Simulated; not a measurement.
# CdIn (P-6m2): convergence with k mesh

Aim: find how far k mesh must go before the results for CdIn settle, at r2SCAN. This setting moves, with any that are tied to it; all else stays.

All numbers are computed with an electronic-structure code; they aren't measurements. Logs are shortened: lines on timing, memory, paths and dates and some standing lists are left out, and cuts for length are marked.

**1. The crystal as given**

Symmetry: P-6m2, No. 187, hexagonal system. Conventional cell: a = 3.140 Å, b = 3.140 Å, c = 5.772 Å, α = 90.00°, β = 90.00°, γ = 120.00°. Around In (site symmetry -6m2) lie 6 In at 3.14 Å and 6 Cd at 3.41 Å. Cd (site symmetry -6m2) is surrounded by 6 Cd at 3.14 Å and 6 In at 3.41 Å.

The cell comes from a database or a generator and needn't be the stable form of this composition.

**2. With k mesh 3 × 3 × 2**

Contents of input.yaml:

```yaml
crystal:
  lattice:
    - [3.1401147899, 0.0, 0.0]
    - [-1.570057395, 2.7194191789, 0.0]
    - [0.0, 0.0, 5.77184797]
  atoms:
    - { symbol: In, position: [0.6666666667, 0.3333333333, 0.0] }
    - { symbol: Cd, position: [0.0, 0.0, 0.5] }
hamiltonian:
  xc: r2scan
  pseudopotentials: { kind: nc, source: spms }
kpoints:
  mp_grid: { grid: [3, 3, 2] }
scf:
  occupations: { method: fermi_dirac, width: 0.1 }
output:
  forces: true
  stress: true
  eigenvalues: true
```

Potentials or basis: SPMS NC.

The run is started by

```console
> dft run input.yaml --threads 2 --pin off --max-ram 5632MiB --backend cpu --events-out ev --progress --plain --runs-dir out
```

Log:

```text
Warning: hamiltonian.xc reads the kinetic-energy density τ on the library's norm-conserving files, and those of In, Cd were made for PBE. This build holds files of In, Cd that were made for r²SCAN, which a deck under this functional can read where it names no table (hamiltonian.pseudopotentials.accuracy or source), types no xc_functional and has no exact exchange, max_exx_coeff or level of output.embedding that keeps them out. To compare such runs, type hamiltonian.pseudopotentials: {kind: paw, frozen_core: stored} on both or, where PAW refuses one, {kind: nc, accuracy: standard}
Warning: RAYON_NUM_THREADS=2 ignored (pool sized by the plan → 2); use --threads N
Engine: dft, x86_64-unknown-linux-gnu
Pseudopotentials: kind: nc
Pseudopotential: In, nc, valence charge 13, recommended cutoff 544.22772491976 eV (normal), In.nc.paw
Pseudopotential: Cd, nc, valence charge 20, recommended cutoff 653.073269903712 eV (normal), Cd.nc.paw
Functional definition: r2SCAN
  parameter k0 = 0.174
  parameter k1 = 0.065
  parameter a1 = 4.9479
  exchange = r2scan_x(k0 = k0, k1 = k1, a1 = a1)
  correlation = r2scan_c
Crystal: 2 atoms, lattice volume = 49.287 Å³
Basis set: ecut = 653.073269903712 eV, 1909 PW (Γ), exchange–correlation on 108×108×200 points (64 copies of the dense FFT grid, shifted against one another)
Bands: 21, of which v1, the nominal top of the filled ones, is band 17 counted from 1 (16 counted from 0)
Symmetry: 12 space group operations
Space group: P-6m2 (ITA 187), of the structure as read, at distance tolerance 3.7e-5 Å
k-points: 6 of 18 (time reversal used)
Non-local potential: In, projectors of the file, l = 0: 2, l = 1: 2, l = 2: 2
Non-local potential: Cd, projectors of the file, l = 0: 2, l = 1: 2, l = 2: 2
Initial density: superposition of atomic densities (chi_scale 0.1, normalization cell, long waves kept (reshape's long-wave potential 0.01 eV rms))
Initial wavefunctions: pseudopotential atomic-orbital guess
Functional: x = r2scan, c = r2scan; τ floored in thin density (d = 2e-4 eV/Å³)
iter 1 solved again at ethr=1.22e-3 eV; its pass at ethr=3.10e-3 eV (dr2=4.03e-1 eV) is discarded
SCF iter   1: F=—  HF=-6294.832724 eV  |F-HF|=—  |Δ(HF+E_count)|=         —  Δρ=1.92e-2  dr2=3.97e-1  dr2_τ=9.41e-2  ethr=1.22e-3  ⟨swp⟩=1.0  Hψ=770  notcnv=0
preconditioner: auto → none  [insulator: Δε(μ)=1.021 eV  Ē_g=15.223 eV  σ=0.100 eV  W_gap=0.72  n_scr=10 (ndim 8)  ℏωp=26.4 eV  f_vac=0.000  D(μ)=1.65/eV (n_scr^D=10)  ε∞_Penn≈4.0]
SCF iter   2: F=—  HF=-6294.767006 eV  |F-HF|=—  |Δ(HF+E_count)|=   6.57e-2  Δρ=1.19e-2  dr2=1.30e-1  dr2_τ=5.18e-2  ethr=1.20e-3  ⟨swp⟩=3.5  Hψ=234  notcnv=0
SCF iter   3: F=—  HF=-6294.748772 eV  |F-HF|=—  |Δ(HF+E_count)|=   1.82e-2  Δρ=5.70e-3  dr2=1.18e-2  dr2_τ=4.13e-3  ethr=3.95e-4  ⟨swp⟩=2.5  Hψ=191  notcnv=0
SCF iter   4: F=—  HF=-6294.754838 eV  |F-HF|=—  |Δ(HF+E_count)|=   6.07e-3  Δρ=1.65e-3  dr2=1.24e-3  dr2_τ=4.51e-4  ethr=3.57e-5  ⟨swp⟩=3.0  Hψ=240  notcnv=0
SCF iter   5: F=—  HF=-6294.755804 eV  |F-HF|=—  |Δ(HF+E_count)|=   9.66e-4  Δρ=4.92e-4  dr2=7.69e-5  dr2_τ=2.33e-4  ethr=3.75e-6  ⟨swp⟩=2.2  Hψ=199  notcnv=0
SCF iter   6: F=—  HF=-6294.755851 eV  |F-HF|=—  |Δ(HF+E_count)|=   4.76e-5  Δρ=1.17e-4  dr2=4.48e-6  dr2_τ=4.66e-6  ethr=2.33e-7  ⟨swp⟩=2.7  Hψ=223  notcnv=0
SCF iter   7: F=—  HF=-6294.755860 eV  |F-HF|=—  |Δ(HF+E_count)|=   8.40e-6  Δρ=2.61e-5  dr2=3.17e-7  dr2_τ=8.61e-8  ethr=1.36e-8  ⟨swp⟩=2.0  Hψ=201  notcnv=0
SCF iter   8: F=-6294.755860 eV  HF=-6294.755860 eV  |F-HF|=3.65e-9  |Δ(HF+E_count)|=   5.52e-7  Δρ=5.53e-6  dr2=2.25e-8  dr2_τ=1.03e-8  ethr=3.03e-10  ⟨swp⟩=9.5  Hψ=754  notcnv=0
SCF 1 converged in 8 iterations: F = -6294.755860 eV  dr2 = 2.25e-8
SCF converged after 8 iterations
Free energy (F): -6294.755860 eV
Harris-Foulkes:  -6294.755860 eV  (|F-HF|=3.65e-9)
Internal energy: -6294.717896 eV  (E = F + TS)
E sigma→0 (E₀):  -6294.736878 eV
Entropy (-TS):   -0.037965 eV (-18.982 meV/atom)
Fermi energy:    12.420589 eV
--- Per-component energies (eV) ---
  E_band       = -458.022412
  E_kinetic    = 2352.737628
  E_local      = -4557.959092  (includes V_loc(G=0)·N_el)
  E_nonlocal   = -704.793744
  E_hartree    = 1665.545426
  E_xc         = -1118.997216
  E_vxc        = -951.229004  (∫ρ·V_xc dr)
  E_vtau       = 72.133727  (kinetic-family band-sum trace: ∫τ·v_τ [+ j·A + Jᵃ·Aᵃ] dr)
  E_ewald      = -3931.250897
  E_smearing   = -0.037965  (= −TS)
  E_closure    = -0.000000  (closes the sum)
  Σ components = -6294.755860   (vs F -6294.755860, Δ=0.00e0)
--- Forces (eV/Å), atoms counted from 1 ---
  atom   1  In    -0.00000000     0.00000000     0.00000000
  atom   2  Cd    -0.00000000     0.00000000     0.00000000
  max |Σ_I F_I| component: 2.31e-17 eV/Å
--- Stress (GPa, compression-positive) ---
       -3.156708      -0.000000       0.000000
       -0.000000      -3.156708       0.000000
        0.000000       0.000000       4.548586
  P = ⅓ Tr σ = -0.5883 GPa (-5.883 kbar)
--- Band table (eV; the first three rows and the last of 6) ---
  k-point 0: bands = ["-94.4562", "-53.9017", "-53.9017", "-53.8277", "-2.4274", "-2.3419", "-2.3419", "-1.9915", "-1.9915", "2.6824", "2.9013", "3.0218", "3.0218", "3.5611", "3.5611", "8.1932", "9.2365", "22.2801", "24.2977", "24.2977", "25.9281"]
  k-point 1: bands = ["-94.4562", "-53.9017", "-53.9017", "-53.8277", "-2.4223", "-2.3423", "-2.3423", "-1.9913", "-1.9913", "2.7502", "3.0236", "3.0236", "3.5598", "3.5598", "3.5771", "5.2201", "15.1415", "15.4845", "24.5801", "24.5801", "26.2401"]
  k-point 2: bands = ["-94.4548", "-53.9219", "-53.9070", "-53.8257", "-2.5344", "-2.2371", "-2.0875", "-2.0444", "-1.9748", "2.6500", "3.0898", "3.3022", "3.4777", "3.5794", "5.5785", "10.3745", "12.2074", "13.6682", "18.3217", "19.8113", "19.9668"]
  k-point 5: bands = ["-94.4542", "-53.9209", "-53.9208", "-53.8246", "-2.2223", "-2.2072", "-2.1763", "-2.1696", "-2.0368", "3.1366", "3.1574", "3.1789", "3.1975", "3.4879", "10.7005", "11.7945", "12.4989", "12.9294", "13.0741", "14.0173", "20.4905"]
```

Run time: 0.83 s. Hardware: 2 threads of Intel Xeon 6975P-C (Granite Rapids), shared host; peak memory 0.42 GiB.

Results:

```yaml
Free_energy: -6294.7559 eV
Pressure: -0.6 GPa
Band_gap_on_the_k_mesh: none (metal or under the smearing width)
```

**3. With k mesh 4 × 4 × 2**

input.yaml: that of step 2 with these lines changed.

```diff
@@ -12,3 +12,3 @@
 kpoints:
-  mp_grid: { grid: [3, 3, 2] }
+  mp_grid: { grid: [4, 4, 2] }
 scf:
```

Potentials or basis: SPMS NC.

The run is started by

```console
> dft run input.yaml --threads 2 --pin off --max-ram 5632MiB --backend cpu --events-out ev --progress --plain --runs-dir out
```

Run time: 0.85 s. Hardware: 2 threads of Intel Xeon 6975P-C (Granite Rapids), shared host; peak memory 0.42 GiB.

What came out:

```
Free energy            : -6295.2408 eV
Pressure               : 0.5 GPa
Band gap on the k mesh : none (metal or under the smearing width)
```

**4. With k mesh 5 × 5 × 2**

input.yaml: that of step 3 with these lines changed.

```diff
@@ -12,3 +12,3 @@
 kpoints:
-  mp_grid: { grid: [4, 4, 2] }
+  mp_grid: { grid: [5, 5, 2] }
 scf:
```

The run is started by

```console
> dft run input.yaml --threads 2 --pin off --max-ram 5632MiB --backend cpu --events-out ev --progress --plain --runs-dir out
```

It took 1.1 s on 2 threads of Intel Xeon 6975P-C (Granite Rapids), shared host; peak memory 0.4 GiB.

What came out:

* Free energy: -6295.3210 eV
* Pressure: -0.2 GPa
* Band gap on the k mesh: none (metal or under the smearing width)

**5. With k mesh 6 × 6 × 3**

input.yaml: that of step 4 with these lines changed.

```diff
@@ -12,3 +12,3 @@
 kpoints:
-  mp_grid: { grid: [5, 5, 2] }
+  mp_grid: { grid: [6, 6, 3] }
 scf:
```

The run is started by

```console
> dft run input.yaml --threads 2 --pin off --max-ram 5632MiB --backend cpu --events-out ev --progress --plain --runs-dir out
```

Wall time 1.3 s (2 threads of Intel Xeon 6975P-C (Granite Rapids), shared host); peak memory 0.43 GiB.

What came out:

* Free energy: -6295.1691 eV
* Pressure: 0.1 GPa
* Band gap on the k mesh: none (metal or under the smearing width)

**6. With k mesh 7 × 7 × 4**

input.yaml: that of step 5 with these lines changed.

```diff
@@ -12,3 +12,3 @@
 kpoints:
-  mp_grid: { grid: [6, 6, 3] }
+  mp_grid: { grid: [7, 7, 4] }
 scf:
```

Potentials or basis: SPMS NC.

The run is started by

```console
> dft run input.yaml --threads 2 --pin off --max-ram 5632MiB --backend cpu --events-out ev --progress --plain --runs-dir out
```

It took 1.9 s on 2 threads of Intel Xeon 6975P-C (Granite Rapids), shared host; peak memory 0.46 GiB.

It converged, with:

| Quantity | Value |
| --- | --- |
| Free energy | -6295.1462 eV |
| Pressure | 0.3 GPa |
| Band gap on the k mesh | none (metal or under the smearing width) |

**7. With k mesh 9 × 9 × 4**

input.yaml: that of step 6 with these lines changed.

```diff
@@ -12,3 +12,3 @@
 kpoints:
-  mp_grid: { grid: [7, 7, 4] }
+  mp_grid: { grid: [9, 9, 4] }
 scf:
```

The run is started by

```console
> dft run input.yaml --threads 2 --pin off --max-ram 5632MiB --backend cpu --events-out ev --progress --plain --runs-dir out
```

Run time: 2.6 s. Hardware: 2 threads of Intel Xeon 6975P-C (Granite Rapids), shared host; peak memory 0.48 GiB.

Results (log left out):

| Property | Result |
| --- | --- |
| Free energy | -6295.1960 eV |
| Pressure | -0.2 GPa |
| Band gap on the k mesh | none (metal or under the smearing width) |

**8. With k mesh 11 × 11 × 5**

input.yaml: that of step 7 with these lines changed.

```diff
@@ -12,3 +12,3 @@
 kpoints:
-  mp_grid: { grid: [9, 9, 4] }
+  mp_grid: { grid: [11, 11, 5] }
 scf:
```

The run is started by

```console
> dft run input.yaml --threads 2 --pin off --max-ram 5632MiB --backend cpu --events-out ev --progress --plain --runs-dir out
```

Wall time 3.9 s (2 threads of Intel Xeon 6975P-C (Granite Rapids), shared host); peak memory 0.51 GiB.

It converged, with:

| Quantity | Value |
| --- | --- |
| Free energy | -6295.2018 eV |
| Pressure | -0.2 GPa |
| Band gap on the k mesh | none (metal or under the smearing width) |

**9. With k mesh 13 × 13 × 7**

input.yaml: that of step 8 with these lines changed.

```diff
@@ -12,3 +12,3 @@
 kpoints:
-  mp_grid: { grid: [11, 11, 5] }
+  mp_grid: { grid: [13, 13, 7] }
 scf:
```

Potentials or basis: SPMS NC.

The run is started by

```console
> dft run input.yaml --threads 2 --pin off --max-ram 5632MiB --backend cpu --events-out ev --progress --plain --runs-dir out
```

Wall time 6.1 s (2 threads of Intel Xeon 6975P-C (Granite Rapids), shared host); peak memory 0.54 GiB.

It converged, with:

* Free energy: -6295.1867 eV
* Pressure: -0.2 GPa
* Band gap on the k mesh: none (metal or under the smearing width)

**10. With k mesh 16 × 16 × 8**

input.yaml: that of step 9 with these lines changed.

```diff
@@ -12,3 +12,3 @@
 kpoints:
-  mp_grid: { grid: [13, 13, 7] }
+  mp_grid: { grid: [16, 16, 8] }
 scf:
```

The run is started by

```console
> dft run input.yaml --threads 2 --pin off --max-ram 5632MiB --backend cpu --events-out ev --progress --plain --runs-dir out
```

Run time: 9.8 s. Hardware: 2 threads of Intel Xeon 6975P-C (Granite Rapids), shared host; peak memory 0.62 GiB.

The run converged. Its results:

```
Free energy            : -6295.1990 eV
Pressure               : -0.2 GPa
Band gap on the k mesh : none (metal or under the smearing width)
```

**11. The series at a glance**

```
     k mesh  energy less the tightest run, at zero smearing (meV/atom)  pressure (GPa)  SCF cycles  CPU time (s)  peak memory (GiB)
  3 × 3 × 2                                                     224.86           -0.59           8           1.5               0.42
  4 × 4 × 2                                                     -18.56            0.49           7           1.6               0.42
  5 × 5 × 2                                                     -57.83           -0.24           8             2                0.4
  6 × 6 × 3                                                      21.37            0.05           8           2.5               0.43
  7 × 7 × 4                                                      24.46            0.30           8           3.6               0.46
  9 × 9 × 4                                                       2.19           -0.24           8           5.1               0.48
11 × 11 × 5                                                      -1.09           -0.17           8           7.5               0.51
13 × 13 × 7                                                       7.66           -0.17           8            12               0.54
16 × 16 × 8                                                       0.00           -0.21           8            19               0.62
```

Against the tightest run, the pressure stays within 0.1 GPa from 9 × 9 × 4 on. Not settled before the last step: the energy (to 1 meV/atom). Meshes of other sizes hit other points, so gaps and Fermi surfaces needn't settle smoothly. The tightest run that finished is the yardstick and may itself not be fully converged.

Caveats: the meta-GGA runs on potentials made for a GGA; the potentials were made for another functional, which shifts forces and pressure.
